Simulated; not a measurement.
# IrRu: the effect of target pressure

The system is IrRu.

```
Ir Ru
1.0
     1.34814    0.77835    4.42578
    -1.34814    0.77835    4.42578
     0.00000   -1.55670    4.42578
Ir Ru
1 1
Direct
  0.00000 0.00000 0.00000
  0.50000 0.50000 0.50000
```

The cell comes from a database or a generator and needn't be the stable form of this composition.

Alike in all runs:

* Program: an electronic-structure code
* Task: relaxation of cell and atoms
* Functional: PBEsol
* Potentials or basis: built-in PAW
* Cutoff: 420 eV (not typed: the program's choice for these potentials)
* k mesh: 11 × 11 × 11
* Occupations: fermi-dirac, width 0.05 eV
* Spin: no spin polarisation

Each run relaxes the cell or the atoms first.

Problem. One run gave: relaxed volume 12.78 Å³/atom. Which target pressure did it use?
A. 2 GPa
B. 10 GPa
C. 30 GPa
D. 5 GPa
E. 0 GPa

Solution. C.

```csv
target pressure,relaxed volume (Å³/atom)
0 GPa,13.69
2 GPa,13.62
5 GPa,13.51
10 GPa,13.34
20 GPa,13.04
30 GPa,12.78
```

Caveats: the plane-wave basis is chosen anew once the cell has moved, so the energies of steps on either side of that aren't comparable; the PAW data sets come from PBE, with cores solved anew for the run's functional, which leaves a small shift of forces and pressure.

Run times: 6 timed runs behind this (PBEsol cell relaxation; inputs of 2 atoms) needed 10 to 18 s of wall time each (median 14 s), on 2 threads of Intel Xeon Platinum 8375C (Ice Lake). Launch command: `dft run input.yaml --threads 2 --pin off --max-ram 5632MiB --backend cpu --events-out ev --progress --plain --runs-dir out`. The hosts were shared, and the program was a development build.
